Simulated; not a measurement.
# MoCH₃+ (triplet): from Hartree-Fock to the top rungs, def2-SVP

How much of the correlation energy of MoCH₃+ (triplet) does each wave-function method recover here?

The runs use an electronic-structure code, Gaussian basis; def2-SVP, core rule «outside noble gas», up to 5 orbitals frozen.

The runs, in order: UHF; CCSD(T) on ROHF; CCSD(T) on UHF; CISD; CCSDT(Q) on ROHF; CCSDT(Q) on UHF.

8 further runs of the same task are left out: 2 for a known fault of the program, 1 that didn't finish, 5 set aside as unsound or not needed.

**1. The system**

The geometry is a PBE0/def2-TZVP stationary point (not a proven minimum) of the parent state, kept for this charge and spin. No spin-orbit coupling is included. Elements past krypton take def2 core potentials.

5 atoms, charge 1, spin multiplicity 3.

Atoms are counted from 1 here; the program's logs count them from 0.

Bond lengths: Mo1–C2 2.083 Å, C2–H3 1.098 Å, C2–H4 1.097 Å, C2–H5 1.097 Å. Angles: Mo1–C2–H3 109.3°, Mo1–C2–H4 110.7°, Mo1–C2–H5 110.7°, H3–C2–H4 108.5°, H3–C2–H5 108.5°, H4–C2–H5 109.1°.

In the tables R marks a restricted open-shell determinant and U an unrestricted one; energies count from the table's Hartree-Fock row.

**2. UHF**

Contents of in.yaml:

```yaml
crystal:
  periodic: [false, false, false]
  atoms:
    - {symbol: Mo, position_ang: [-0.000004, 0.000000, 0.292534]}
    - {symbol: C, position_ang: [0.001728, 0.000000, -1.790499]}
    - {symbol: H, position_ang: [-1.034283, -0.000008, -2.153958]}
    - {symbol: H, position_ang: [0.507051, 0.893370, -2.177478]}
    - {symbol: H, position_ang: [0.507064, -0.893362, -2.177478]}
basis:
  gaussian: {orbitals: def2-SVP}
total_charge: 1
magnetization: {spin_polarized: true, initial_magnetization: 2}
hamiltonian: {xc: hf}
output: {orbitals: {seedname: orbitals}}
```

On the command line:

```console
$ dft run in.yaml --threads 1 --pin off --events-out ev --progress --plain --max-ram 4096MiB --backend cpu
```

Log, shortened:

```text
Functional definition: HF
  name "HF"
  cite "Fock, Z. Phys. 61, 126 (1930) doi:10.1007/BF01340294"
  parent pbe
[...]
631 factors; integrals over basis functions are off by at most 1.1e-3 eV
[...]
mean field -2906.03739885 eV, -106.7949046250 hartree, gradient 3.0e-6 eV, S^2 3.043552; 8 other end points of the search recorded, 0 dependent functions left out
reference -2906.03739885 eV, -106.7949046250 hartree; 12, 10 occupied and 48, 50 virtual orbitals, 631 factors
Total energy: -2906.03739885 eV, -106.7949046250 hartree
```

Wall time 11 s (1 thread of AMD EPYC 7R13, shared host).

From the report: ⟨S²⟩ of the determinant 3.044 (pure triplet: 2.00). The determinant is far from a pure spin state, so its energy mixes those of several spin states (harmless only where they are near-degenerate, as at dissociation).

**3. CCSD(T) on ROHF**

Edit in.yaml of step 2 so:

```diff
@@ -11,4 +11,3 @@
 total_charge: 1
-magnetization: {spin_polarized: true, initial_magnetization: 2}
-hamiltonian: {xc: hf}
-output: {orbitals: {seedname: orbitals}}
+magnetization: {spin_polarized: false, initial_magnetization: 2}
+correlation: {method: ccsd_t, electrons: outside_noble_gas}
```

The command is unchanged.

Log, shortened:

```text
Functional definition: HF
  name "HF"
  cite "Fock, Z. Phys. 61, 126 (1930) doi:10.1007/BF01340294"
  parent pbe
[...]
631 factors; integrals over basis functions are off by at most 1.1e-3 eV
[...]
mean field -2905.10945931 eV, -106.7608034758 hartree, gradient 1.7e-6 eV, S^2 2.000000; 39 other end points of the search recorded, 0 dependent functions left out
[...]
determinant -2905.10945931 eV, -106.7608034758 hartree, with singles and doubles -2912.02464392 eV, -107.0149318229 hartree
determinant -2905.10464823 eV, -106.7606266719 hartree, with singles and doubles -2912.01871743 eV, -107.0147140282 hartree
determinant -2904.70798756 eV, -106.7460496612 hartree, with singles and doubles -2911.67917135 eV, -107.0022359400 hartree
determinant -2904.69404479 eV, -106.7455372737 hartree, with singles and doubles -2911.74414608 eV, -107.0046237172 hartree
[...]
determinant -2904.68778997 eV, -106.7453074134 hartree, with singles and doubles -2911.82961713 eV, -107.0077647205 hartree
determinant -2904.68529279 eV, -106.7452156437 hartree, with no singles and doubles
determinant -2904.67315169 eV, -106.7447694665 hartree, with singles and doubles -2911.81315522 eV, -107.0071597564 hartree
determinant -2904.57650425 eV, -106.7412177383 hartree, with no singles and doubles
unrestricted determinant -2906.03739887 eV, -106.7949046254 hartree, S^2 3.0436
5 core orbitals not correlated: weight in the atoms' cores, before any rotation towards them, 0.999 or more for the frozen orbitals, at most 0.001 for the correlated occupied ones
reference -2905.10945931 eV, -106.7608034758 hartree; 7, 5 occupied and 48, 50 virtual orbitals, 631 factors
second order -6.07441416 eV of doubles, -0.01545952 eV of singles
cycle   1  -6.94128380 eV  change   -1.4e-6 eV  update   6.3e-6
perturbative correction -0.26810482 eV, -0.0098526705 hartree
Total energy: -2912.31884794 eV, -107.0257436210 hartree
```

It took 4.5 min on 1 thread of AMD EPYC 7R13, shared host; peak memory 0.28 GiB.

From the report: correlation -7.2094 eV; T1 0.033; largest double amplitude 0.08.

**4. CCSD(T) on UHF**

Edit in.yaml of step 3 so:

```diff
@@ -11,3 +11,3 @@
 total_charge: 1
-magnetization: {spin_polarized: false, initial_magnetization: 2}
+magnetization: {spin_polarized: true, initial_magnetization: 2}
 correlation: {method: ccsd_t, electrons: outside_noble_gas}
```

Same command.

Log, shortened:

```text
Functional definition: HF
  name "HF"
  cite "Fock, Z. Phys. 61, 126 (1930) doi:10.1007/BF01340294"
  parent pbe
[...]
631 factors; integrals over basis functions are off by at most 1.1e-3 eV
[...]
mean field -2906.03739887 eV, -106.7949046255 hartree, gradient 1.0e-10 eV, S^2 3.043552; 27 other end points of the search recorded, 0 dependent functions left out
determinant -2906.03739887 eV, -106.7949046255 hartree, with singles and doubles -2912.91956122 eV, -107.0478194269 hartree
determinant -2906.03725453 eV, -106.7948993210 hartree, with singles and doubles -2912.91946995 eV, -107.0478160728 hartree
determinant -2905.74740940 eV, -106.7842477093 hartree, with singles and doubles -2912.81702126 eV, -107.0440511529 hartree
determinant -2905.56082693 eV, -106.7773909297 hartree, with singles and doubles -2912.34288053 eV, -107.0266268026 hartree
[...]
determinant -2904.76659628 eV, -106.7482034916 hartree, with no singles and doubles
determinant -2904.45251823 eV, -106.7366613364 hartree, with singles and doubles -2912.24656327 eV, -107.0230872084 hartree
determinant -2904.04094350 eV, -106.7215362439 hartree, with singles and doubles -2910.87218174 eV, -106.9725796189 hartree
5 core orbitals not correlated: weight in the atoms' cores, before any rotation towards them, 0.998 or more for the frozen orbitals, at most 0.001 for the correlated occupied ones
reference -2906.03739887 eV, -106.7949046255 hartree; 7, 5 occupied and 48, 50 virtual orbitals, 631 factors
second order -5.86860080 eV of doubles, -0.00000000 eV of singles
cycle   1  -7.31598163 eV  change    2.1e-6 eV  update   4.6e-6
perturbative correction -0.64645115 eV, -0.0237566415 hartree
WARN: the results are in doubt because among natural orbitals the method converges to other amplitudes
Total energy: -2913.99983164 eV, -107.0875186329 hartree
In doubt: among natural orbitals the method converges to other amplitudes
```

It took 3.2 min on 1 thread of AMD EPYC 7R13, shared host; peak memory 0.28 GiB.

From the report: ⟨S²⟩ of the determinant 3.044 (pure triplet: 2.00); correlation -7.9624 eV; T1 0.027; largest double amplitude 0.39. The determinant is far from a pure spin state, so its energy mixes those of several spin states (harmless only where they are near-degenerate, as at dissociation). The program marks this result as in doubt; its last lines say why.

**5. CISD**

Edit in.yaml of step 4 so:

```diff
@@ -11,3 +11,3 @@
 total_charge: 1
-magnetization: {spin_polarized: true, initial_magnetization: 2}
-correlation: {method: ccsd_t, electrons: outside_noble_gas}
+magnetization: {spin_polarized: false, initial_magnetization: 2}
+correlation: {active_space: {ras: {orbitals: [5, 2, 48], electrons: 12, max_holes: 2, max_particles: 2}, fixed_orbitals: true}}
```

Launched as before.

Log, shortened:

```text
Functional definition: HF
  name "HF"
  cite "Fock, Z. Phys. 61, 126 (1930) doi:10.1007/BF01340294"
  parent pbe
[...]
631 factors; integrals over basis functions are off by at most 1.1e-3 eV
[...]
mean field -2905.10945931 eV, -106.7608034758 hartree, gradient 1.7e-6 eV, S^2 2.000000; 22 other end points of the search recorded, 0 dependent functions left out
reference -2905.10945931 eV, -106.7608034758 hartree; 12, 10 occupied and 48, 50 virtual orbitals, 631 factors
state -2911.45201721 eV, -106.9938881792 hartree
Total energy: -2911.45201721 eV, -106.9938881792 hartree
```

Wall time 22 s (1 thread of AMD EPYC 7R13, shared host).

From the report: 251,192 determinants.

(Part 1 of 2 ends here.)
